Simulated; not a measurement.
**Ba2HN: how well frozen cores do**

Aim: solve Ba2HN at one geometry with full-potential LAPW, PAW on the default files and all-electron PAW on datasets made for the crystal, and see where they agree.

Computed with an electronic-structure code (DFT PBE, scalar-relativistic, unless a step's input says otherwise).

## 1. The starting structure

The structure is trigonal, space group R-3m (No. 166). The conventional cell has a = 4.026 Å, b = 4.026 Å, c = 20.493 Å, α = 90.00°, β = 90.00°, γ = 120.00°. Around Ba (site symmetry 3m) lie 3 N at 2.77 Å and 3 H at 3.01 Å. H (site symmetry -3m) has 6 Ba at 3.01 Å as nearest neighbours. Around N (site symmetry -3m) lie 6 Ba at 2.77 Å.

Structure file:

```cif
data_structure
_symmetry_space_group_name_H-M 'R-3m:H'
_symmetry_Int_Tables_number 166
_cell_length_a 4.0260
_cell_length_b 4.0260
_cell_length_c 20.4930
_cell_angle_alpha 90.000
_cell_angle_beta 90.000
_cell_angle_gamma 120.000
_cell_volume 287.66
loop_
_atom_site_label
_atom_site_type_symbol
_atom_site_symmetry_multiplicity
_atom_site_Wyckoff_symbol
_atom_site_fract_x
_atom_site_fract_y
_atom_site_fract_z
_atom_site_occupancy
Ba1 Ba 6 c 0.33333 0.66667 0.90671 1
H1 H 3 a 0.00000 0.00000 0.00000 1
N1 N 3 b 0.66667 0.33333 0.83333 1
```

The file gives the conventional cell by its symmetry; the runs use the cell typed in the input.

Structure: COD 4030485, as refined from experiment and not relaxed.

Atoms are numbered in the order of the input: Ba1, Ba2, H3, N4.

## 2. Full-potential LAPW

File input.yaml:

```yaml
crystal:
  lattice:
    - [2.0130003733, 1.1622063074, 6.831]
    - [-2.0130003733, 1.1622063074, 6.831]
    - [0.0, -2.3244126148, 6.831]
  atoms:
    - { symbol: Ba, position: [0.24004, 0.24004, 0.24004] }
    - { symbol: Ba, position: [0.75996, 0.75996, 0.75996] }
    - { symbol: H, position: [0.0, 0.0, 0.0] }
    - { symbol: "N", position: [0.5, 0.5, 0.5] }
kpoints:
  mp_grid: { grid: [7, 7, 7] }
  band_path:
    path:
      - [0.0, 0.0, 0.0]
      - [0.5, 0.5, 0.5]
      - [0.8140355855, 0.1859644145, 0.5]
      - [0.5, -0.1859644145, 0.1859644145]
      - [0.5, 0.0, 0.0]
      - [0.0, 0.0, 0.0]
      - [0.3429822072, -0.3429822072, 0.0]
      - [0.6570177928, 0.0, 0.3429822072]
      - [0.5, 0.0, 0.5]
    npoints: 8
scf:
  occupations: { method: fermi_dirac, width: 0.03 }
hamiltonian:
  xc: pbe
  pseudopotentials: { kind: all_electron, lapw: { basis_error: 0.001 } }
output:
  forces: true
  stress: true
  eigenvalues: true
  fatbands: true
  populations: true
  dos: { projected: true, de: 0.2, e_range: [-14, 8] }
```

Output:

```text
Ba: projections on atomic orbitals take those of the free atom 1s2 2s2 2p6 3s2 3p6 3d10 4s2 4p6 4d10 5s2 5p6 6s2, of charge +0.00 (hamiltonian.pseudopotentials.projection_atoms)
H: projections on atomic orbitals take those of the free atom 1s1, of charge +0.00 (hamiltonian.pseudopotentials.projection_atoms)
N: projections on atomic orbitals take those of the free atom 1s2 2s2 2p3, of charge +0.00 (hamiltonian.pseudopotentials.projection_atoms)
LAPW: plane waves up to 7.006 Å⁻¹, error target 1.0e-3 eV per atom; small_component_spin mean_spin; H in spheres of 1.479 Å, 1 of its electrons in bands, Dirac shells []; N in spheres of 1.290 Å, 5 of its electrons in bands, Dirac shells []; Ba in spheres of 1.479 Å, 28 of its electrons in bands, Dirac shells []
Engine: dft
Pseudopotentials: kind: all_electron
Pseudopotential: Ba, LAPW, valence charge 28, Koelling and Harmon's equation, gaussian nucleus
Pseudopotential: H, LAPW, valence charge 1, Koelling and Harmon's equation, gaussian nucleus
Pseudopotential: N, LAPW, valence charge 5, Koelling and Harmon's equation, gaussian nucleus
Functional definition: PBE
  parameter kappa = 0.804
  parameter beta = 0.06672455060314922
  exchange = pbe_x(kappa = kappa, mu = beta*pi^2/3)
  correlation = pbe_c(beta = beta)
Crystal: 4 atoms, lattice volume = 95.888 Å³
Basis set: ecut = 187.00516684209518 eV, 561 PW (Γ), FFT grids on a1−a3, a2−a3, a3, exchange–correlation at level 2
Bands: 38, of which v1, the nominal top of the filled ones, is band 31 counted from 1 (30 counted from 0)
Symmetry: 12 space group operations
Space group: R-3m (ITA 166), of the structure as read, at distance tolerance 4.6e-5 Å
k-points: 44 of 343
Non-local potential: Ba, projectors of the file, none
Non-local potential: H, projectors of the file, none
Non-local potential: N, projectors of the file, none
Initial density: superposition of atomic densities (chi_scale 0.1, normalization cell, long waves kept (reshape's long-wave potential 0.17 eV rms))
Initial wavefunctions: plane waves of lowest kinetic energy (no species holds an atomic orbital)
Functional: x = pbe(κ = 0.804, μ = 0.2195149727645171), c = pbe(β = 0.06672455060314922)
iter 1 solved again at ethr=1.89e-2 eV; its pass at ethr=1.00e-1 eV (dr2=1.17e1 eV) is discarded
SCF iter   1: F=—  HF=-444257.748892 eV  |F-HF|=—  |Δ(HF+E_count)|=         —  Δρ=6.51e-2  dr2=1.17e1  ethr=1.89e-2  ⟨swp⟩=2.0  Hψ=11291  notcnv=0
preconditioner: auto → Resta (q_TF=auto, 2.537 Å⁻¹)  ε∞=2.9  [insulator: Δε(μ)=3.156 eV  Ē_g=13.013 eV  σ=0.030 eV  W_gap=1.00  n_scr=28 (ndim 8)  ℏωp=17.8 eV  f_vac=0.000  D(μ)=0.00/eV (n_scr^D=0)  ε∞_Penn≈2.9]
SCF iter   2: F=—  HF=-444255.261305 eV  |F-HF|=—  |Δ(HF+E_count)|=    2.49e0  Δρ=4.28e-2  dr2=3.92e0  ethr=1.89e-2  ⟨swp⟩=3.1  Hψ=5512  notcnv=0
preconditioner: auto → Kerker (q_TF=auto, 2.537 Å⁻¹)  [metal: Δε(μ)=0.021 eV  Ē_g=11.630 eV  σ=0.030 eV  W_gap=0.17  n_scr=28 (ndim 8)  ℏωp=17.8 eV  f_vac=0.000  D(μ)=3.40/eV (n_scr^D=28)]
SCF iter   3: F=—  HF=-444253.089461 eV  |F-HF|=—  |Δ(HF+E_count)|=    2.17e0  Δρ=2.69e-2  dr2=2.41e0  ethr=6.33e-3  ⟨swp⟩=3.0  Hψ=5774  notcnv=0
SCF iter   4: F=—  HF=-444252.655068 eV  |F-HF|=—  |Δ(HF+E_count)|=   4.34e-1  Δρ=1.10e-2  dr2=5.06e-1  ethr=3.88e-3  ⟨swp⟩=2.2  Hψ=5448  notcnv=0
SCF iter   5: F=—  HF=-444252.618694 eV  |F-HF|=—  |Δ(HF+E_count)|=         —  Δρ=5.32e-3  dr2=1.43e-1  ethr=8.16e-4  ⟨swp⟩=3.0  Hψ=5758  notcnv=0
the basis was enlarged: its passes take 3.6 MiB over the memory plan, 1 of 1 planned eigensolver slots
iter 6 solved again at ethr=1.74e-5 eV; its pass at ethr=2.31e-4 eV (dr2=1.08e-2 eV) is discarded
SCF iter   6: F=—  HF=-444252.610187 eV  |F-HF|=—  |Δ(HF+E_count)|=   8.51e-3  Δρ=2.15e-3  dr2=1.08e-2  ethr=1.74e-5  ⟨swp⟩=2.0  Hψ=9374  notcnv=0
SCF iter   7: F=—  HF=-444252.611838 eV  |F-HF|=—  |Δ(HF+E_count)|=   1.65e-3  Δρ=8.41e-4  dr2=5.92e-3  ethr=1.74e-5  ⟨swp⟩=2.0  Hψ=5629  notcnv=0
SCF iter   8: F=—  HF=-444252.612409 eV  |F-HF|=—  |Δ(HF+E_count)|=   5.70e-4  Δρ=1.27e-3  dr2=6.09e-3  ethr=9.56e-6  ⟨swp⟩=2.0  Hψ=5453  notcnv=0
SCF iter   9: F=—  HF=-444252.611275 eV  |F-HF|=—  |Δ(HF+E_count)|=   1.13e-3  Δρ=6.13e-4  dr2=1.13e-3  ethr=9.56e-6  ⟨swp⟩=2.0  Hψ=5427  notcnv=0
SCF iter  10: F=—  HF=-444252.611051 eV  |F-HF|=—  |Δ(HF+E_count)|=   2.24e-4  Δρ=7.04e-5  dr2=8.22e-6  ethr=1.82e-6  ⟨swp⟩=2.7  Hψ=5460  notcnv=0
SCF iter  11: F=—  HF=-444252.611079 eV  |F-HF|=—  |Δ(HF+E_count)|=   2.83e-5  Δρ=4.22e-5  dr2=4.52e-6  ethr=1.33e-8  ⟨swp⟩=3.0  Hψ=5583  notcnv=0
SCF iter  12: F=—  HF=-444252.611081 eV  |F-HF|=—  |Δ(HF+E_count)|=   2.18e-6  Δρ=2.49e-5  dr2=1.92e-6  ethr=7.29e-9  ⟨swp⟩=3.0  Hψ=5541  notcnv=0
SCF iter  13: F=—  HF=-444252.611081 eV  |F-HF|=—  |Δ(HF+E_count)|=   3.71e-7  Δρ=1.40e-5  dr2=3.39e-7  ethr=3.10e-9  ⟨swp⟩=3.0  Hψ=5500  notcnv=0
SCF iter  14: F=-444252.611081 eV  HF=-444252.611081 eV  |F-HF|=9.78e-9  |Δ(HF+E_count)|=   1.31e-7  Δρ=4.97e-6  dr2=2.77e-8  ethr=5.48e-10  ⟨swp⟩=3.0  Hψ=5486  notcnv=0
SCF 1 converged in 14 iterations: F = -444252.611081 eV  dr2 = 2.77e-8
NSCF: frozen V_eff on 65 k-points
SCF converged after 14 iterations
Free energy (F): -444252.611081 eV
Harris-Foulkes:  -444252.611081 eV  (|F-HF|=9.78e-9)
Internal energy: -444252.611081 eV  (E = F + TS)
E sigma→0 (E₀):  -444252.611081 eV
Fermi energy:    10.792281 eV
--- Per-component energies (eV) ---
  E_band       = -4331.715448
  E_kinetic    = 473256.777295
  E_xc         = -10985.740118
  E_electrostatic = -906523.648257  (all electrons and nuclei)
  E_smearing   = -0.000000  (= −TS)
  E_closure    = 0.000000  (closes the sum)
  E_atoms      = -444235.030902  (free atoms, spherical and without spin; not in F)
  Σ components = -444252.611081   (vs F -444252.611081, Δ=0.00e0)
  Basis errors (estimates in eV, not in F): energy 3.5e-4 per atom: plane waves 3.1e-4 (1.6e-4 summed), levels above the bands 1.3e-69, relativity 8.8e-9, radial functions 4.1e-5, core shells 3.8e-7; eigenvalues (radial functions only) 1.5e-5; not estimated: angular momenta, meshes, grids; target (lapw.basis_error) 1.0e-3; muffin-tin radii H 1.479 Å, N 1.290 Å, Ba 1.479 Å
--- Forces (eV/Å), atoms counted from 1 ---
  atom   1  Ba     0.00000000    -0.00000000    -0.06705459
  atom   2  Ba     0.00000000     0.00000000     0.06705459
  atom   3  H      0.00000000     0.00000000    -0.00000000
  atom   4  N      0.00000000     0.00000000    -0.00000000
  max |Σ_I F_I| component: 6.84e-30 eV/Å
--- Stress (GPa, compression-positive) ---
        0.084259       0.000000      -0.000000
        0.000000       0.084259       0.000000
       -0.000000       0.000000       0.413242
  P = ⅓ Tr σ = 0.1939 GPa (1.939 kbar)
--- Band table (eV; the first three rows and the last of 44) ---
  k-point 0: bands = ["-226.4298", "-226.4298", "-163.5547", "-163.5546", "-163.5488", "-163.5488", "-163.5488", "-163.5488", "-72.3407", "-72.3407", "-72.3367", "-72.3367", "-72.3366", "-72.3366", "-72.3260", "-72.3260", "-72.3260", "-72.3260", "-16.7406", "-16.5670", "-3.2301", "-1.5358", "-1.5358", "-1.4490", "-1.4107", "-1.4107", "0.2352", "7.2832", "8.7257", "9.5563", "9.5563", "13.3632", "13.5014", "13.7850", "13.7850", "14.7888", "15.2524", "15.2524"]
  k-point 1: bands = ["-226.4298", "-226.4298", "-163.5547", "-163.5546", "-163.5488", "-163.5488", "-163.5488", "-163.5488", "-72.3407", "-72.3407", "-72.3367", "-72.3367", "-72.3367", "-72.3366", "-72.3260", "-72.3260", "-72.3260", "-72.3260", "-16.7123", "-16.5550", "-3.1659", "-1.7945", "-1.6710", "-1.5973", "-1.4546", "-1.4384", "0.3755", "7.2810", "9.0275", "9.6460", "9.7591", "12.8063", "13.3359", "13.6745", "13.9891", "14.3340", "14.8714", "15.3173"]
  k-point 2: bands = ["-226.4298", "-226.4298", "-163.5547", "-163.5546", "-163.5488", "-163.5488", "-163.5488", "-163.5488", "-72.3407", "-72.3407", "-72.3367", "-72.3367", "-72.3367", "-72.3366", "-72.3260", "-72.3260", "-72.3260", "-72.3260", "-16.6440", "-16.5316", "-3.1098", "-2.2207", "-2.0056", "-1.7217", "-1.5352", "-1.5093", "0.4398", "7.5005", "9.4612", "9.7998", "9.8011", "12.1653", "12.8840", "13.5869", "14.4551", "14.4621", "15.3498", "16.1308"]
  k-point 43: bands = ["-226.4298", "-226.4298", "-163.5547", "-163.5546", "-163.5488", "-163.5488", "-163.5488", "-163.5488", "-72.3407", "-72.3407", "-72.3367", "-72.3367", "-72.3367", "-72.3366", "-72.3260", "-72.3260", "-72.3260", "-72.3260", "-16.6917", "-16.5767", "-3.0388", "-1.9159", "-1.6633", "-1.5965", "-1.5544", "-1.4394", "0.4490", "7.3711", "9.3500", "9.5337", "9.6541", "12.3534", "12.6176", "13.7897", "14.2946", "14.8222", "15.0098", "15.3622"]
--- Löwdin populations: 4 sites ---
  site symbol       q [e]
     0     Ba     54.4369
     1     Ba     54.4369
     2      H      1.6507
     3      N      8.6891
  spilling = 0.006553 (of n_electrons = 120.000000)
```

It took 51 s on 1 thread, shared host.

Result: pressure 0.19 GPa; gap 1.09 eV, indirect from T–H2 to F; largest force 0.067 eV/Å.

Levels at the path's labelled points, in eV from the valence-band top:

```tsv
point	band 28	band 29	band 30	band 31	band 32	band 33	band 34
Γ	-2.94	-1.50	-0.67	-0.67	3.14	3.28	3.56
T	-3.02	-0.92	-0.64	-0.64	1.68	3.36	3.70
H2	-2.53	-0.46	-0.30	-0.16	1.90	2.24	3.38
H0	-2.53	-0.46	-0.30	-0.16	1.90	2.24	3.38
L	-2.58	-0.76	-0.34	-0.01	1.39	2.53	3.18
Γ	-2.94	-1.50	-0.67	-0.67	3.14	3.28	3.56
S0	-2.50	-0.49	-0.25	-0.21	1.91	2.31	3.36
S2	-2.50	-0.49	-0.25	-0.21	1.91	2.31	3.36
F	-2.40	-1.22	-0.42	-0.29	1.09	2.54	3.99
```

States per cell in windows of 1 eV (zero at the valence-band top; grid of 0.20 eV, so sharp peaks spill over the borders):

```tsv
from	to	total	N 2p	Ba 6s	H 1s	N 2s
-10	-9	2.00	0.00	0.05	0.00	1.31
-9	-8	0.00	0.00	0.00	0.00	0.00
-8	-7	0.00	0.00	0.00	0.00	0.00
-7	-6	0.00	0.00	0.00	0.00	0.00
-6	-5	0.00	0.00	0.00	0.00	0.00
-5	-4	0.00	0.00	0.00	0.00	0.00
-4	-3	0.09	0.00	0.03	0.05	0.00
-3	-2	1.91	0.08	0.27	1.40	0.01
-2	-1	0.35	0.22	0.08	0.01	0.00
-1	0	5.65	4.36	0.35	0.14	0.00
0	1	0.00	0.00	0.00	0.00	0.00
1	2	1.70	0.04	0.20	0.01	0.01
2	3	2.56	0.18	0.44	0.02	0.02
3	4	2.51	0.13	0.34	0.02	0.02
4	5	3.16	0.14	0.37	0.07	0.03
5	6	3.10	0.10	0.30	0.03	0.02
```

## 3. PAW on the default files

Edit input.yaml of step 2 so:

```diff
@@ -28,3 +28,3 @@
   xc: pbe
-  pseudopotentials: { kind: all_electron, lapw: { basis_error: 0.001 } }
+  pseudopotentials: { kind: paw }
 output:
@@ -33,4 +33,5 @@
   eigenvalues: true
-  fatbands: true
+  efg: { contact_densities: true }
   populations: true
+  bader: true
   dos: { projected: true, de: 0.2, e_range: [-14, 8] }
```

Output (excerpt; [...] marks lines left out):

```text
[...]
Ba: output.efg is read without spin–orbit coupling, which moves field gradients at and beside such atoms by some per cent and up to a factor of two; PAW files take it under magnetization.noncollinear and magnetization.spin_orbit
[...]
Pseudopotentials: kind: paw
Pseudopotential: Ba, paw, valence charge 10, recommended cutoff 420 eV (normal)
Pseudopotential: H, paw, valence charge 1, recommended cutoff 420 eV (normal)
Pseudopotential: N, paw, valence charge 5, recommended cutoff 420 eV (normal)
[... 1 set-up line as earlier in the session ...]
[...]
Crystal: 4 atoms, lattice volume = 95.888 Å³
Basis set: ecut = 420 eV, 1895 PW (Γ), FFT grids on a1−a3, a2−a3, a3, exchange–correlation on 54×54×100 points (8 copies of the dense FFT grid, shifted against one another)
Bands: 17, of which v1, the nominal top of the filled ones, is band 13 counted from 1 (12 counted from 0)
[... 1 set-up line as earlier in the session ...]
[...]
  atom   4  N     -0.00000000    -0.00000000    -0.00000000
[...]
--- Stress (GPa, compression-positive) ---
        0.076625       0.000000      -0.000000
        0.000000       0.076625      -0.000000
       -0.000000       0.000000       0.404576
  P = ⅓ Tr σ = 0.1859 GPa (1.859 kbar)
--- Band table (eV; the first three rows and the last of 44) ---
  k-point 0: bands = ["-19.1675", "-18.9939", "-5.6589", "-3.9632", "-3.9632", "-3.8769", "-3.8382", "-3.8382", "-2.1945", "4.8536", "6.2972", "7.1278", "7.1278", "10.9341", "11.0723", "11.3567", "11.3567"]
[...]
--- Löwdin populations: 4 sites ---
  site symbol       q [e]
     0     Ba      8.4360
     1     Ba      8.4360
     2      H      1.6370
     3      N      6.6901
  spilling = 0.030800 (of n_electrons = 26.000000)
--- Bader charges: 4 sites ---
  site symbol  charge [e]  shift [e]
     0     Ba      1.2538     0.0000
     1     Ba      1.2538     0.0000
     2      H     -0.7496     0.0000
     3      N     -1.7580     0.0000
  estimated error of the sums over rays = 1.6e-4 e
```

Wall time 25 s (1 thread, shared host).

In short: pressure 0.19 GPa; gap 1.09 eV, indirect from T–H2 to F; largest force 0.069 eV/Å.

```tsv
atom	Bader charge (e)	basin volume (Å³)
Ba1	+1.25	29.40
H3	-0.75	16.62
N4	-1.76	20.47
```

## 4. All-electron PAW on datasets made for the crystal

Edit input.yaml of step 3 so:

```diff
@@ -28,3 +28,3 @@
   xc: pbe
-  pseudopotentials: { kind: paw }
+  pseudopotentials: { kind: all_electron, datasets: crystal }
 output:
@@ -34,4 +34 @@
   efg: { contact_densities: true }
-  populations: true
-  bader: true
-  dos: { projected: true, de: 0.2, e_range: [-14, 8] }
```

Output (excerpt; [...] marks lines left out):

```text
[...]
Ba: output.efg is read without spin–orbit coupling, which moves field gradients at and beside such atoms by some per cent and up to a factor of two; PAW files take it under magnetization.noncollinear and magnetization.spin_orbit
[...]
[... 1 set-up line as earlier in the session ...]
Pseudopotential: Ba, paw, valence charge 10, recommended cutoff 280 eV (normal), Koelling and Harmon's equation, gaussian nucleus
Pseudopotential: H, paw, valence charge 1, recommended cutoff 280 eV (normal), Koelling and Harmon's equation, gaussian nucleus
Pseudopotential: N, paw, valence charge 5, recommended cutoff 280 eV (normal), Koelling and Harmon's equation, gaussian nucleus
[... 1 set-up line as earlier in the session ...]
[...]
Crystal: 4 atoms, lattice volume = 95.888 Å³
[...]
       -0.000000      -0.000000       0.411622
  P = ⅓ Tr σ = 0.1921 GPa (1.921 kbar)
--- PAW observables at the nuclei: V_zz in 10²¹ V/m², potentials from the cell's mean, atoms counted from 1 ---
  atom   1  Ba V_zz =    +3.234091   η = 0.0000   by run symmetry: allowed
            electrostatic potential = -9623.334029 V   contact ρ = 2065118.042913 e/Å³
  atom   2  Ba V_zz =    +3.234091   η = 0.0000   by run symmetry: allowed
            electrostatic potential = -9623.334029 V   contact ρ = 2065118.042913 e/Å³
  atom   3  H  V_zz =    +0.029946   η = 0.0000   by run symmetry: allowed
            electrostatic potential = -45.584969 V   contact ρ = 2.628270 e/Å³
  atom   4  N  V_zz =    +0.320736   η = 0.0000   by run symmetry: allowed
            electrostatic potential = -517.823592 V   contact ρ = 1417.512156 e/Å³
--- Band table (eV; the first three rows and the last of 44) ---
  k-point 0: bands = ["-16.7406", "-16.5671", "-3.2302", "-1.5358", "-1.5358", "-1.4491", "-1.4107", "-1.4107", "0.2353", "7.2831", "8.7257", "9.5563", "9.5563", "13.3632", "13.5014"]
[...]
```

Run time: 24 s. Hardware: 1 thread, shared host.

In short: pressure 0.19 GPa; gap 1.09 eV, indirect from T–H2 to F; largest force 0.067 eV/Å; Vzz Ba1 3.23 (η = 0.00), H3 0.03 (η = 0.00), N4 0.32 (η = 0.00) (10²¹ V/m²).

```tsv
atom	contact density (e/Å³)
Ba1	2065118
H3	2.62827
N4	1417.512
```

## 5. Comparison

Highest filled and lowest empty level at the labelled points (eV from each run's valence-band top):

```tsv
point	LAPW top	LAPW bottom	PAW top	PAW bottom	crystal datasets top	crystal datasets bottom
Γ	-0.67	3.14	-0.67	3.14	-0.67	3.14
T	-0.64	1.68	-0.64	1.68	-0.64	1.68
H2	-0.16	1.90	-0.16	1.90	-0.16	1.90
H0	-0.16	1.90	-0.16	1.90	-0.16	1.90
L	-0.01	1.39	-0.01	1.39	-0.01	1.39
Γ	-0.67	3.14	-0.67	3.14	-0.67	3.14
S0	-0.21	1.91	-0.21	1.91	-0.21	1.91
S2	-0.21	1.91	-0.21	1.91	-0.21	1.91
F	-0.29	1.09	-0.29	1.09	-0.29	1.09
```

| method | pressure (GPa) | gap (eV) | largest force (eV/Å) | Vzz Ba1 (10²¹ V/m²) | Vzz H3 (10²¹ V/m²) | Vzz N4 (10²¹ V/m²) | SCF cycles |
| --- | --- | --- | --- | --- | --- | --- | --- |
| LAPW | 0.19 | 1.09 | 0.067 | – | – | – | 14 |
| PAW | 0.19 | 1.09 | 0.069 | – | – | – | 7 |
| crystal datasets | 0.19 | 1.09 | 0.067 | 3.23 | 0.03 | 0.32 | 11 |

## 6. What came out

| quantity | value |
| --- | --- |
| pressure | LAPW 0.19, PAW 0.19, crystal datasets 0.19 GPa |
| gap (LAPW) | 1.09 eV, indirect from T–H2 to F |
| largest force | LAPW 0.067, PAW 0.069, crystal datasets 0.067 eV/Å |
| Bader charges (PAW) | Ba1 +1.25, H3 -0.75, N4 -1.76 e |

What this shows: The pressure is within half a GPa of zero, so the volume is close to equilibrium at this level. The gap is 1.09 eV, indirect from T–H2 to F. Spin-orbit coupling is left out, though the cell holds Ba. N 2p states make 86 % of the projected weight in the top eV of the valence band. The projection holds only the atomic shells that the datasets carry (Ba 6s, Ba 5p, H 1s, N 2s, N 2p in this range). PAW lies less than 0.01 GPa from LAPW in pressure and less than 0.01 eV in the gap. The forces differ by at most 2 meV/Å in a component, on a largest force of 0.067 eV/Å. LAPW took about 2 times as long as PAW (51 s against 25 s, on a shared host and with the outputs that each input asks for).

These are semilocal Kohn-Sham gaps, which aren't the measured quantity.
